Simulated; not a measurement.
This script for a projected density of states of ScCu3, space group Fm-3m with the Python package of the program (0.2.0) holds a mistake.

The script, `run_pdos.py`:
```python
"""Projected density of states of ScCu3."""

import dft as az
import matplotlib.pyplot as plt
import numpy as np

lattice = az.Lattice.of(
    (0.0, 3.03347235, 3.03347235),
    (3.03347235, 0.0, 3.03347235),
    (3.03347235, 3.03347235, 0.0),
)
sites = [
    ("Sc", (0.0, 0.0, 0.0)),
    ("Cu", (0.5, 0.5, 0.5)),
    ("Cu", (0.25, 0.25, 0.25)),
    ("Cu", (0.75, 0.75, 0.75)),
]
crystal = az.Crystal(lattice=lattice)
for symbol, position in sites:
    crystal = crystal.atom(symbol, position)

calculation = (
    crystal.calculation()
    .functional("lda")
    .basis(38 * az.Ry)
    .kpoints(6)
    .occupations("methfessel_paxton")
    .scf(extra_bands=14)
)
res = calculation.run()
summary = res.report

dos = res.density_of_states()
energy = np.asarray(dos.energies_ev) - dos.fermi_ev
curves = {}
for site in res.projected_density_of_states().sites:
    for shell in site.shells:
        weight = sum(np.sum(curve.g_bin_mean_per_ev, axis=0) for curve in shell.curves)
        name = f"{site.species} {shell.label}"
        curves[name] = curves.get(name, 0) + weight

window = (energy > -8) & (energy < 6)
fig, ax = plt.subplots(figsize=(5.5, 3.5))
for name, g in curves.items():
    if g[window].max() > 0.05:
        ax.plot(energy[window], g[window], label=name, lw=1)
        print(f"{name:8s} peak {g[window].max():7.3f} states/eV at {energy[window][g[window].argmax()]:6.2f} eV")
ax.set(xlabel="E - E_F (eV)", ylabel="states/eV")
ax.legend(fontsize=7)
fig.tight_layout()
fig.savefig("pdos.png", dpi=100)
```

```console
$ python run_pdos.py
Traceback (most recent call last):
  File "run_pdos.py", line 34, in <module>
    energy = np.asarray(dos.energies_ev) - dos.fermi_ev
                        ^^^^^^^^^^^^^^^
AttributeError: 'NoneType' object has no attribute 'energies_ev'
$ echo $?
1
```

What is wrong, and how is it mended?

The fault: the script reads a product that it never asked for. The change:

```diff
--- before
+++ after
@@ -28,2 +28,3 @@
     .scf(extra_bands=14)
+    .density_of_states(projected=True, energy_step=0.05)
 )
```

The mended script runs so:

Running `python run_pdos.py` prints:
```text
Sc 4S    peak   0.788 states/eV at  -3.94 eV
Sc 3D    peak  10.063 states/eV at   2.41 eV
Cu 4S    peak   1.570 states/eV at  -4.64 eV
Cu 3D    peak  32.001 states/eV at  -2.39 eV
```

Caveats:
- The run is spin-unpolarised.
- The mesh is modest for a metal, so energies can be off by several to tens of meV an atom and pressures by half a GPa or more; differences at equal mesh fare better.
- Peaks are the largest values inside the energy window taken; deeper bands lie outside it.
- The structure comes from a database of computed cells and needn't be a stable or known phase.
- Curves are summed over the cell's atoms. Only shells that the potentials hold have channels, so projections don't add up to the total, least of all where a shell is missing (p of most metals); heights and places of peaks move with the mesh.
- The computed bands are complete only to about 8.8 eV above the Fermi level; beyond that the density of states is undercounted.
- It ran for 4.3 s on 1 thread of Arm Neoverse V2, with other jobs on the host, peak memory 0.45 GiB.

(Lines on the test bed's own set-up are left out of the output.)
